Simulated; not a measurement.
# Sr3V2O8: elastic constants

This session takes Sr3V2O8 and sets out to tighten the relaxation for response calculations and compute the elastic constants.

Program: an electronic-structure code. Level of theory: DFT PBE, scalar-relativistic, plane waves, PAW. These are calculated values, not measurements.

2 further runs of the same task are left out: 2 set aside as unsound or not needed.

**Experimental background.**

From “Singlet ground state in the spin-1/2 dimer compound Sr3Cr2O8”, 2007, arxiv:cond-mat/0702309, for a powder of Sr3V2O8 at 300 K: lattice constant a 5.6215 ± 0.0004 Å; lattice constant c 20.1152 ± 0.0015 Å.

The runs below are set against these values where they give the same quantity.

### Step 1. The system as given

It takes space group R-3m (No. 166, trigonal). The conventional cell has a = 5.689 Å, b = 5.689 Å, c = 20.180 Å, α = 90.00°, β = 90.00°, γ = 120.00°. Sr (site symmetry -3m) is surrounded by 6 O at 2.63 Å. Sr (site symmetry 3m) is surrounded by 4 O at 2.42 to 2.62 Å. V (site symmetry 3m) has 4 O at 1.70 to 1.73 Å as nearest neighbours. O (site symmetry 3m) is surrounded by 1 V at 1.70 Å and 1 Sr at 2.42 Å. Around O (site symmetry m) lie 1 V at 1.73 Å.

Coordinates:

```
Sr V O
1.0
     2.84462    1.64234    6.72668
    -2.84462    1.64234    6.72668
     0.00000   -3.28469    6.72668
Sr V O
3 2 8
Direct
  0.00000 0.00000 0.00000
  0.79823 0.79823 0.79823
  0.20177 0.20177 0.20177
  0.59405 0.59405 0.59405
  0.40595 0.40595 0.40595
  0.67832 0.67832 0.67832
  0.32168 0.32168 0.32168
  0.73092 0.23490 0.73092
  0.73092 0.73092 0.23490
  0.23490 0.73092 0.73092
  0.26908 0.76510 0.26908
  0.76510 0.26908 0.26908
  0.26908 0.26908 0.76510
```

This cell was relaxed beforehand with the same method: volume 14.50 Å³/atom, gap on the mesh 3.60 eV.

### Step 2. Relaxing to 0.001 eV/Å

The response runs start from a cell at rest, found with their own mesh and filling of the bands.

File input.yaml:

```yaml
crystal:
  lattice:
    - [2.8446223649, 1.6423434881, 6.7266784611]
    - [-2.8446223649, 1.6423434881, 6.7266784611]
    - [0.0, -3.2846869762, 6.7266784611]
  atoms:
    - { symbol: Sr, position: [0.0, 0.0, 0.0] }
    - { symbol: Sr, position: [0.7982281008, 0.7982281008, 0.7982281008] }
    - { symbol: Sr, position: [0.2017718992, 0.2017718992, 0.2017718992] }
    - { symbol: V, position: [0.5940523644, 0.5940523644, 0.5940523644] }
    - { symbol: V, position: [0.4059476356, 0.4059476356, 0.4059476356] }
    - { symbol: O, position: [0.6783234703, 0.6783234703, 0.6783234703] }
    - { symbol: O, position: [0.3216765297, 0.3216765297, 0.3216765297] }
    - { symbol: O, position: [0.7309189163, 0.2349046191, 0.7309189163] }
    - { symbol: O, position: [0.7309189163, 0.7309189163, 0.2349046191] }
    - { symbol: O, position: [0.2349046191, 0.7309189163, 0.7309189163] }
    - { symbol: O, position: [0.2690810837, 0.7650953809, 0.2690810837] }
    - { symbol: O, position: [0.7650953809, 0.2690810837, 0.2690810837] }
    - { symbol: O, position: [0.2690810837, 0.2690810837, 0.7650953809] }
basis:
  ecutwfc: 420
kpoints:
  mp_grid: { grid: [6, 6, 6] }
hamiltonian:
  xc: pbe
scf:
  occupations: { method: fixed }
output:
  forces: true
  stress: true
  eigenvalues: true
relax:
  adjacent_minimum: "off"
  f_tol: 0.001
  max_steps: 60
  cell: { stress_tol: 0.01 }
```

Command:

```
> dft run input.yaml --threads 4 --pin off --max-ram 10240MiB --backend cpu --events-out ev --progress --plain --runs-dir out
```

The program printed:

```text
Warning: RAYON_NUM_THREADS=4 ignored (pool sized by the plan → 4); use --threads N
Engine: dft, x86_64-unknown-linux-gnu
Pseudopotentials: kind: paw
Pseudopotential: Sr, paw, valence charge 10, recommended cutoff 420 eV (normal), Sr.paw
Pseudopotential: V, paw, valence charge 13, recommended cutoff 420 eV (normal), V.paw
Pseudopotential: O, paw, valence charge 6, recommended cutoff 420 eV (normal), O.paw
Functional definition: PBE
  parameter kappa = 0.804
  parameter beta = 0.06672455060314922
  exchange = pbe_x(kappa = kappa, mu = beta*pi^2/3)
  correlation = pbe_c(beta = beta)
Crystal: 13 atoms, lattice volume = 188.556 Å³
Basis set: ecut = 420 eV, 3689 PW (Γ), exchange–correlation on 108×108×108 points (8 copies of the dense FFT grid, shifted against one another)
Bands: 65, of which v1, the nominal top of the filled ones, is band 52 counted from 1 (51 counted from 0)
Symmetry: 12 space group operations
Space group: R-3m (ITA 166), of the structure as read, at distance tolerance 5.7e-5 Å
k-points: 32 of 216
Non-local potential: Sr, projectors of the file, l = 0: 3, l = 1: 2, l = 2: 2
Non-local potential: V, projectors of the file, l = 0: 3, l = 1: 2, l = 2: 3, l = 3: 1
Non-local potential: O, projectors of the file, l = 0: 2, l = 1: 2, l = 2: 1
PAW form: soft (Blöchl's): semilocal exchange-correlation on the pseudo side does not see the compensation charge
PAW one-centre angular grid: Sr, 110 points (default); XC on 64 Gauss nodes
PAW one-centre angular grid: V, 590 points (default); XC on 64 Gauss nodes
PAW one-centre angular grid: O, 110 points (default); XC on 64 Gauss nodes
Initial density: superposition of atomic densities (neutral atoms: chi_scale 0, normalization atom), corrected by the library's trained network
Initial wavefunctions: pseudopotential atomic-orbital guess
Functional: x = pbe(κ = 0.804, μ = 0.2195149727645171), c = pbe(β = 0.06672455060314922)
SCF iter   1: F=—  HF=-21014.600868 eV  |F-HF|=—  |Δ(HF+E_count)|=         —  Δρ=1.20e-3  dr2=1.47e-3  ethr=1.77e-3  ⟨swp⟩=5.4  Hψ=7529  notcnv=0  defer=304
preconditioner: auto → Resta (q_TF=auto, 2.471 Å⁻¹)  ε∞=4.8  [insulator: Δε(μ)=3.608 eV  Ē_g=12.590 eV  n_scr=46 (ndim 8)  ℏωp=24.5 eV  f_vac=0.000  ε∞_Penn≈4.8]
SCF iter   2: F=—  HF=-21014.608692 eV  |F-HF|=—  |Δ(HF+E_count)|=   7.82e-3  Δρ=7.07e-4  dr2=8.07e-4  ethr=1.41e-6  ⟨swp⟩=2.8  Hψ=4959  notcnv=0  defer=352
SCF iter   3: F=—  HF=-21014.609335 eV  |F-HF|=—  |Δ(HF+E_count)|=   6.43e-4  Δρ=5.34e-4  dr2=5.03e-4  ethr=7.76e-7  ⟨swp⟩=2.0  Hψ=2624  notcnv=0  defer=352
SCF iter   4: F=—  HF=-21014.609501 eV  |F-HF|=—  |Δ(HF+E_count)|=   1.66e-4  Δρ=2.50e-4  dr2=1.23e-4  ethr=4.83e-7  ⟨swp⟩=2.0  Hψ=2625  notcnv=0  defer=351
SCF iter   5: F=—  HF=-21014.609496 eV  |F-HF|=—  |Δ(HF+E_count)|=   5.03e-6  Δρ=8.06e-5  dr2=1.34e-5  ethr=1.18e-7  ⟨swp⟩=2.0  Hψ=2759  notcnv=0  defer=297
SCF iter   6: F=—  HF=-21014.609609 eV  |F-HF|=—  |Δ(HF+E_count)|=   1.13e-4  Δρ=3.21e-5  dr2=2.06e-6  ethr=1.29e-8  ⟨swp⟩=2.0  Hψ=2878  notcnv=0  defer=289
SCF iter   7: F=—  HF=-21014.609610 eV  |F-HF|=—  |Δ(HF+E_count)|=   1.34e-6  Δρ=1.25e-5  dr2=3.27e-7  ethr=1.98e-9  ⟨swp⟩=2.0  Hψ=2520  notcnv=0  defer=289
SCF iter   8: F=-21014.609611 eV  HF=-21014.609611 eV  |F-HF|=1.19e-8  |Δ(HF+E_count)|=   2.24e-7  Δρ=4.66e-6  dr2=4.50e-8  ethr=9.62e-11  ⟨swp⟩=15.5  Hψ=12271  notcnv=0
SCF 1 converged in 8 iterations: F = -21014.609611 eV  dr2 = 4.50e-8
relax step   1: F+E_penalty+E_count = -21014.60961061 eV  Δ(F+E_penalty+E_count) = +0.000e0 eV  max|allowed force component| = 3.028e-3 eV/Å  Δτ_max = 0.0000 Å  P = -0.003 GPa  Ω = 188.556 Å³  (8 SCF iters, dr2 threshold 1.00e-7 eV, accepted)
Crystal: 13 atoms, lattice volume = 188.534 Å³
Initial density: handed on by an earlier stage of this run
Initial wavefunctions: those handed on with the density
iter 1 solved again at ethr=9.72e-10 eV; its pass at ethr=3.10e-3 eV (dr2=1.01e-6 eV) is discarded
SCF iter   1: F=—  HF=-21014.609759 eV  |F-HF|=—  |Δ(HF+E_count)|=         —  Δρ=2.93e-5  dr2=8.78e-7  ethr=9.72e-10  ⟨swp⟩=3.0  Hψ=8605  notcnv=0  defer=198
preconditioner: auto → Resta (q_TF=auto, 2.471 Å⁻¹)  ε∞=4.8  [insulator: Δε(μ)=3.605 eV  Ē_g=12.566 eV  n_scr=46 (ndim 8)  ℏωp=24.5 eV  f_vac=0.000  ε∞_Penn≈4.8]
SCF iter   2: F=—  HF=-21014.609678 eV  |F-HF|=—  |Δ(HF+E_count)|=   8.14e-5  Δρ=1.57e-5  dr2=2.25e-7  ethr=8.44e-10  ⟨swp⟩=2.0  Hψ=3258  notcnv=0  defer=198
SCF iter   3: F=—  HF=-21014.609678 eV  |F-HF|=—  |Δ(HF+E_count)|=   2.41e-8  Δρ=9.27e-6  dr2=1.73e-7  ethr=2.16e-10  ⟨swp⟩=2.0  Hψ=3024  notcnv=0  defer=198
SCF iter   4: F=—  HF=-21014.609678 eV  |F-HF|=—  |Δ(HF+E_count)|=   6.16e-9  Δρ=4.65e-6  dr2=4.68e-8  ethr=1.66e-10  ⟨swp⟩=2.0  Hψ=2524  notcnv=0  defer=198
SCF iter   5: F=—  HF=-21014.609678 eV  |F-HF|=—  |Δ(HF+E_count)|=   3.91e-9  Δρ=1.43e-6  dr2=3.19e-9  ethr=4.50e-11  ⟨swp⟩=2.0  Hψ=2294  notcnv=0  defer=198
SCF iter   6: F=-21014.609678 eV  HF=-21014.609678 eV  |F-HF|=7.64e-11  |Δ(HF+E_count)|=   1.11e-9  Δρ=5.11e-7  dr2=5.44e-10  ethr=1.00e-12  ⟨swp⟩=7.0  Hψ=11061  notcnv=0
SCF 2 converged in 6 iterations: F = -21014.609678 eV  dr2 = 5.44e-10
relax step   2: F+E_penalty+E_count = -21014.60967770 eV  Δ(F+E_penalty+E_count) = -6.709e-5 eV  max|allowed force component| = 1.080e-3 eV/Å  Δτ_max = 0.0003 Å  P = +0.003 GPa  Ω = 188.534 Å³  energy of the carried Pulay correction = +6.685e-5 eV  (6 SCF iters, dr2 threshold 5.73e-10 eV, accepted)
Crystal: 13 atoms, lattice volume = 188.541 Å³
iter 1 solved again at ethr=4.95e-10 eV; its pass at ethr=3.10e-3 eV (dr2=5.15e-7 eV) is discarded
SCF iter   1: F=—  HF=-21014.609739 eV  |F-HF|=—  |Δ(HF+E_count)|=         —  Δρ=2.05e-5  dr2=5.43e-7  ethr=4.95e-10  ⟨swp⟩=2.6  Hψ=8215  notcnv=0
preconditioner: auto → Resta (q_TF=auto, 2.471 Å⁻¹)  ε∞=4.8  [insulator: Δε(μ)=3.605 eV  Ē_g=12.565 eV  n_scr=46 (ndim 8)  ℏωp=24.5 eV  f_vac=0.000  ε∞_Penn≈4.8]
SCF iter   2: F=—  HF=-21014.609657 eV  |F-HF|=—  |Δ(HF+E_count)|=   8.17e-5  Δρ=1.32e-5  dr2=1.88e-7  ethr=4.95e-10  ⟨swp⟩=2.0  Hψ=3450  notcnv=0
SCF iter   3: F=—  HF=-21014.609657 eV  |F-HF|=—  |Δ(HF+E_count)|=   8.13e-9  Δρ=8.20e-6  dr2=1.27e-7  ethr=1.81e-10  ⟨swp⟩=2.0  Hψ=2555  notcnv=0
SCF iter   4: F=—  HF=-21014.609657 eV  |F-HF|=—  |Δ(HF+E_count)|=   1.03e-8  Δρ=3.56e-6  dr2=2.58e-8  ethr=1.22e-10  ⟨swp⟩=2.0  Hψ=2385  notcnv=0
SCF iter   5: F=—  HF=-21014.609657 eV  |F-HF|=—  |Δ(HF+E_count)|=   2.92e-9  Δρ=1.01e-6  dr2=1.67e-9  ethr=2.48e-11  ⟨swp⟩=2.0  Hψ=2544  notcnv=0
SCF iter   6: F=—  HF=-21014.609657 eV  |F-HF|=—  |Δ(HF+E_count)|=  1.46e-11  Δρ=4.16e-7  dr2=2.93e-10  ethr=1.61e-12  ⟨swp⟩=2.0  Hψ=2539  notcnv=0
SCF iter   7: F=-21014.609657 eV  HF=-21014.609657 eV  |F-HF|=1.09e-11  |Δ(HF+E_count)|=  1.09e-11  Δρ=1.49e-7  dr2=3.18e-11  ethr=1.00e-12  ⟨swp⟩=8.3  Hψ=10136  notcnv=0
SCF 3 converged in 7 iterations: F = -21014.609657 eV  dr2 = 3.18e-11
relax step   3: F+E_penalty+E_count = -21014.60965700 eV  Δ(F+E_penalty+E_count) = +2.070e-5 eV  max|allowed force component| = 5.460e-4 eV/Å  Δτ_max = 0.0002 Å  P = +0.001 GPa  Ω = 188.541 Å³  energy of the carried Pulay correction = +4.523e-5 eV  (7 SCF iters, dr2 threshold 7.29e-11 eV, accepted)
[... 13 lines left out ...]
relax step   4: F+E_penalty+E_count = -21014.60967549 eV  Δ(F+E_penalty+E_count) = -1.848e-5 eV  max|allowed force component| = 5.464e-4 eV/Å  Δτ_max = 0.0000 Å  P = +0.001 GPa  Ω = 188.541 Å³  stress off target by 1.05e-2 GPa  SCF on the basis re-selected at this cell (its energy is not comparable with the rows above)  (8 SCF iters)
[... 10 lines left out ...]
relax step   5: F+E_penalty+E_count = -21014.60969313 eV  Δ(F+E_penalty+E_count) = -1.764e-5 eV  max|allowed force component| = 6.439e-4 eV/Å  Δτ_max = 0.0000 Å  P = +0.002 GPa  Ω = 188.536 Å³  energy of the carried Pulay correction = +1.712e-5 eV  (6 SCF iters, dr2 threshold 2.76e-10 eV, accepted)
iter 1 solved again at ethr=4.03e-7 eV; its pass at ethr=3.10e-3 eV (dr2=4.19e-4 eV) is discarded
SCF iter   1: F=—  HF=-21014.609564 eV  |F-HF|=—  |Δ(HF+E_count)|=         —  Δρ=4.06e-6  dr2=1.28e-8  ethr=4.03e-7  ⟨swp⟩=3.8  Hψ=13010  notcnv=0  defer=341
eigensolver tolerance schedule: the retry pair's looser diagonalisation over-reported the residual by 32760.42 of it (diagonalisation noise at an unbounded share of the residual, at the tolerance the schedule requests for it); recorded, not acted on — ethr = c·dr2/N_el stays at c = 1.0e-1
SCF iter   2: F=—  HF=-21014.609667 eV  |F-HF|=—  |Δ(HF+E_count)|=   1.04e-4  Δρ=3.36e-6  dr2=1.78e-8  ethr=1.23e-11  ⟨swp⟩=4.3  Hψ=6344  notcnv=0  defer=316
SCF iter   3: F=—  HF=-21014.609667 eV  |F-HF|=—  |Δ(HF+E_count)|=   2.06e-9  Δρ=1.31e-6  dr2=1.63e-9  ethr=1.23e-11  ⟨swp⟩=2.0  Hψ=2554  notcnv=0  defer=316
SCF iter   4: F=—  HF=-21014.609667 eV  |F-HF|=—  |Δ(HF+E_count)|=  2.04e-10  Δρ=1.04e-6  dr2=9.91e-10  ethr=1.57e-12  ⟨swp⟩=2.0  Hψ=2167  notcnv=0  defer=316
SCF iter   5: F=—  HF=-21014.609667 eV  |F-HF|=—  |Δ(HF+E_count)|=  1.56e-10  Δρ=7.17e-7  dr2=4.11e-10  ethr=1.00e-12  ⟨swp⟩=1.0  Hψ=1792  notcnv=0  defer=316
SCF iter   6: F=—  HF=-21014.609667 eV  |F-HF|=—  |Δ(HF+E_count)|=  2.33e-10  Δρ=2.25e-7  dr2=6.30e-11  ethr=1.00e-12  ⟨swp⟩=2.5  Hψ=2569  notcnv=0  defer=316
SCF iter   7: F=-21014.609667 eV  HF=-21014.609667 eV  |F-HF|=0.00e0  |Δ(HF+E_count)|=  1.46e-11  Δρ=4.81e-8  dr2=2.94e-12  ethr=1.00e-12  ⟨swp⟩=15.5  Hψ=14407  notcnv=0
SCF 6 converged in 7 iterations: F = -21014.609667 eV  dr2 = 2.94e-12
relax step   6: F+E_penalty+E_count = -21014.60966718 eV  Δ(F+E_penalty+E_count) = +2.595e-5 eV  max|allowed force component| = 6.396e-4 eV/Å  Δτ_max = 0.0000 Å  P = +0.002 GPa  Ω = 188.536 Å³  stress off target by 8.03e-3 GPa  SCF on the basis re-selected at this cell (its energy is not comparable with the rows above)  (7 SCF iters)
basis re-selected at this cell: Δ(F+E_penalty+E_count) = +2.595e-5 eV, ΔP = -0.000 GPa vs the last step (what re-selecting the basis moved, of the pressure what is left beyond the Pulay correction that the steps carried, after the strain that the cell walked since its last selection, with what the two solves' SCF thresholds leave and, on support functions, any second-order correction that the steps lacked; it is no measure of the basis error at this ecutwfc). This SCF's stress stands 8.03e-3 GPa from its target on what of the cell is left free (relax.cell.stress_tol is 1.00e-2 GPa) and its largest allowed force component is 6.40e-4 eV/Å (relax.f_tol is 1.00e-3 eV/Å): within both
SCF converged after 7 iterations
Free energy (F): -21014.609667 eV
Harris-Foulkes:  -21014.609667 eV  (|F-HF|=0.00e0)
Internal energy: -21014.609667 eV  (E = F + TS)
E sigma→0 (E₀):  -21014.609667 eV
Fermi energy:    6.495666 eV
--- Per-component energies (eV) ---
  E_band       = -813.548179
  E_kinetic    = 2809.184463
  E_local      = -7836.148579  (includes V_loc(G=0)·N_el)
  E_nonlocal   = 887.122102
  E_hartree    = 2846.601935
  E_xc         = -1374.788974
  E_vxc        = -1574.345109  (∫ρ·V_xc dr)
  E_paw        = -11566.856827  (= ΣΔE_a)
  E_vpaw       = -792.585027  (= ΣTr[D̂ρ^β])
  E_aug_tail   = 0.020005  (compensation charges beyond the density's cutoff)
  E_ewald      = -6779.743793
  E_smearing   = -0.000000  (= −TS)
  E_closure    = -0.000000  (closes the sum)
  Σ components = -21014.609667   (vs F -21014.609667, Δ=0.00e0)
--- Forces (eV/Å), atoms counted from 1 ---
  atom   1  Sr     0.00000000     0.00000000     0.00000000
  atom   2  Sr     0.00000000    -0.00000000    -0.00008788
  atom   3  Sr    -0.00000000     0.00000000     0.00008788
  atom   4  V     -0.00000000    -0.00000000    -0.00060654
  atom   5  V      0.00000000     0.00000000     0.00060654
  atom   6  O     -0.00000000     0.00000000     0.00029808
  atom   7  O      0.00000000    -0.00000000    -0.00029808
  atom   8  O     -0.00055390     0.00031979     0.00005718
  atom   9  O      0.00000000    -0.00063959     0.00005718
  atom  10  O      0.00055390     0.00031979     0.00005718
  atom  11  O      0.00055390    -0.00031979    -0.00005718
  atom  12  O     -0.00055390    -0.00031979    -0.00005718
  atom  13  O      0.00000000     0.00063959    -0.00005718
  max |Σ_I F_I| component: 9.47e-18 eV/Å
--- Stress (GPa, compression-positive) ---
       -0.001097       0.000000       0.000000
        0.000000      -0.001097      -0.000000
        0.000000      -0.000000       0.008029
  P = ⅓ Tr σ = 0.0019 GPa (0.019 kbar)
--- Band table (eV; the first three rows and the last of 32) ---
  k-point 0: bands = ["-56.7964", "-56.7961", "-30.7571", "-30.7571", "-30.7569", "-30.7569", "-30.7533", "-30.7473", "-25.8902", "-25.8171", "-25.7508", "-10.0572", "-9.8682", "-9.4530", "-9.3493", "-9.3493", "-9.2556", "-9.1647", "-9.1647", "-7.9923", "-7.9923", "-7.8695", "-7.8695", "-7.5528", "-7.5528", "-7.5319", "-7.4663", "-7.0870", "3.3108", "3.6118", "3.6118", "3.6284", "3.7536", "3.7536", "3.7589", "4.1135", "4.1135", "4.2024", "4.2589", "4.2589", "4.7248", "4.7248", "4.7418", "5.2499", "5.2499", "5.5558", "6.0607", "6.0607", "6.1695", "6.1695", "6.2258", "6.4793", "10.3812", "10.3812", "10.3872", "10.3872", "11.4903", "11.9590", "12.0508", "12.0508", "12.1614", "12.1614", "12.2753", "13.3779", "13.3779"]
  k-point 1: bands = ["-56.7964", "-56.7961", "-30.7574", "-30.7571", "-30.7569", "-30.7568", "-30.7531", "-30.7474", "-25.8857", "-25.8213", "-25.7509", "-10.0330", "-9.9025", "-9.5192", "-9.3739", "-9.3273", "-9.2911", "-9.1736", "-9.1319", "-7.9609", "-7.9566", "-7.8430", "-7.8421", "-7.5687", "-7.5658", "-7.5141", "-7.4406", "-7.0927", "3.2572", "3.4277", "3.5610", "3.6063", "3.6502", "3.7816", "3.9928", "4.0858", "4.1132", "4.2034", "4.2922", "4.4066", "4.6842", "4.7316", "4.8100", "5.2159", "5.2882", "5.5514", "5.9735", "6.0981", "6.1060", "6.1392", "6.1998", "6.3742", "10.3215", "10.4063", "10.4344", "10.4745", "11.6879", "11.8632", "11.9657", "11.9913", "12.1736", "12.2148", "12.2425", "13.4089", "13.4745"]
  k-point 2: bands = ["-56.7964", "-56.7961", "-30.7577", "-30.7571", "-30.7570", "-30.7568", "-30.7529", "-30.7476", "-25.8741", "-25.8321", "-25.7510", "-10.0323", "-9.8985", "-9.6153", "-9.4183", "-9.3813", "-9.2643", "-9.1933", "-9.1339", "-7.8903", "-7.8713", "-7.7936", "-7.7810", "-7.6108", "-7.5931", "-7.4669", "-7.4051", "-7.1079", "3.2065", "3.2172", "3.5067", "3.5652", "3.6292", "3.7912", "3.8607", "4.0866", "4.1119", "4.2723", "4.4042", "4.4869", "4.8156", "4.8474", "4.9830", "5.1389", "5.4107", "5.5357", "5.5897", "6.0175", "6.0807", "6.1471", "6.1695", "6.2742", "10.1770", "10.4784", "10.5325", "10.6361", "11.5804", "11.7087", "11.8133", "11.8728", "12.1675", "12.1687", "13.0014", "13.6092", "13.7468"]
  k-point 31: bands = ["-56.7963", "-56.7962", "-30.7576", "-30.7576", "-30.7565", "-30.7565", "-30.7520", "-30.7486", "-25.8888", "-25.8174", "-25.7520", "-10.0862", "-10.0676", "-9.2958", "-9.2958", "-9.2579", "-9.2303", "-9.2303", "-9.0829", "-8.0329", "-8.0329", "-7.7358", "-7.7358", "-7.6323", "-7.6323", "-7.5668", "-7.3494", "-7.3386", "3.3906", "3.4113", "3.6548", "3.6548", "3.8322", "3.8322", "3.9282", "3.9282", "4.0897", "4.2467", "4.3220", "4.3220", "4.5359", "4.5359", "4.6556", "5.1993", "5.1993", "5.4990", "6.0933", "6.0933", "6.2386", "6.4657", "6.4957", "6.4957", "10.3272", "10.3272", "10.4221", "10.4221", "11.4572", "11.8514", "11.8514", "11.8896", "12.3006", "12.3006", "12.6383", "13.2042", "13.4554"]
--- Relaxed structure (4 steps of the walk, 4 accepted, 2 SCFs on fresh bases) ---
  F+E_penalty+E_count = -21014.60966718 eV   max|allowed force component| = 6.396e-4 eV/Å   (the final SCF, on the basis selected at the relaxed cell)
  cell:  # Å, volume = 188.5357 Å³
    - [2.8443297834113603, 1.642174566116619, 6.727334987514594]
    - [-2.8443297834113603, 1.642174566116619, 6.727334987514594]
    - [8.175463420964056e-34, -3.284349132233238, 6.727334987514594]
  atoms:
    - { symbol: Sr, position: [2.09667693807109e-22, -3.400548819190663e-22, 1.4152025212792507e-23] }
    - { symbol: Sr, position: [0.7982279272850451, 0.7982279272850451, 0.7982279272850451] }
    - { symbol: Sr, position: [0.2017720727149545, 0.2017720727149545, 0.2017720727149545] }
    - { symbol: V, position: [0.5940586980733751, 0.5940586980733751, 0.5940586980733751] }
    - { symbol: V, position: [0.4059413019266248, 0.4059413019266248, 0.4059413019266248] }
    - { symbol: O, position: [0.6783204611803039, 0.6783204611803039, 0.6783204611803039] }
    - { symbol: O, position: [0.321679538819696, 0.321679538819696, 0.321679538819696] }
    - { symbol: O, position: [0.7309244312256967, 0.23488681985792953, 0.7309244312256966] }
    - { symbol: O, position: [0.7309244312256966, 0.7309244312256966, 0.23488681985792959] }
    - { symbol: O, position: [0.23488681985792953, 0.7309244312256967, 0.7309244312256966] }
    - { symbol: O, position: [0.2690755687743032, 0.7651131801420703, 0.2690755687743033] }
    - { symbol: O, position: [0.7651131801420703, 0.2690755687743032, 0.2690755687743033] }
    - { symbol: O, position: [0.2690755687743033, 0.2690755687743033, 0.7651131801420703] }
```

It took 24 s on 4 threads of Intel Xeon Platinum 8488C (Sapphire Rapids), shared host; peak memory 0.91 GiB.

The steps of the relaxation:

```csv
step,E - E(step 1) (eV/cell),largest force component (eV/Å),pressure (GPa),volume (Å³)
1,0.0000,0.0030,0.00,188.56
2,-0.0001,0.0011,0.00,188.53
3,0.0000,0.0005,0.00,188.54
4,-0.0001,0.0005,0.00,188.54
5,-0.0001,0.0006,0.00,188.54
6,-0.0001,0.0006,0.00,188.54
```

Step 1 is the start. Steps 4, 6 each repeat the geometry before them on a plane-wave basis chosen anew, so the energy can jump there without any move.

Lengths and angles in the start's conventional setting:

|  | before | after | change |
| --- | --- | --- | --- |
| a (Å) | 5.689 | 5.689 | 0.0 % |
| b (Å) | 5.689 | 5.689 | 0.0 % |
| c (Å) | 20.180 | 20.182 | 0.0 % |
| volume (Å³/atom) | 14.50 | 14.50 | 0.0 % |
| shortest distance (Å) | 1.701 | 1.701 | 0.0 % |
| space group (0.01 Å) | R-3m | R-3m | same |

The run keeps the 12 symmetry operations of the start, so it could not have lowered the symmetry.

[end of part 1 of 2]
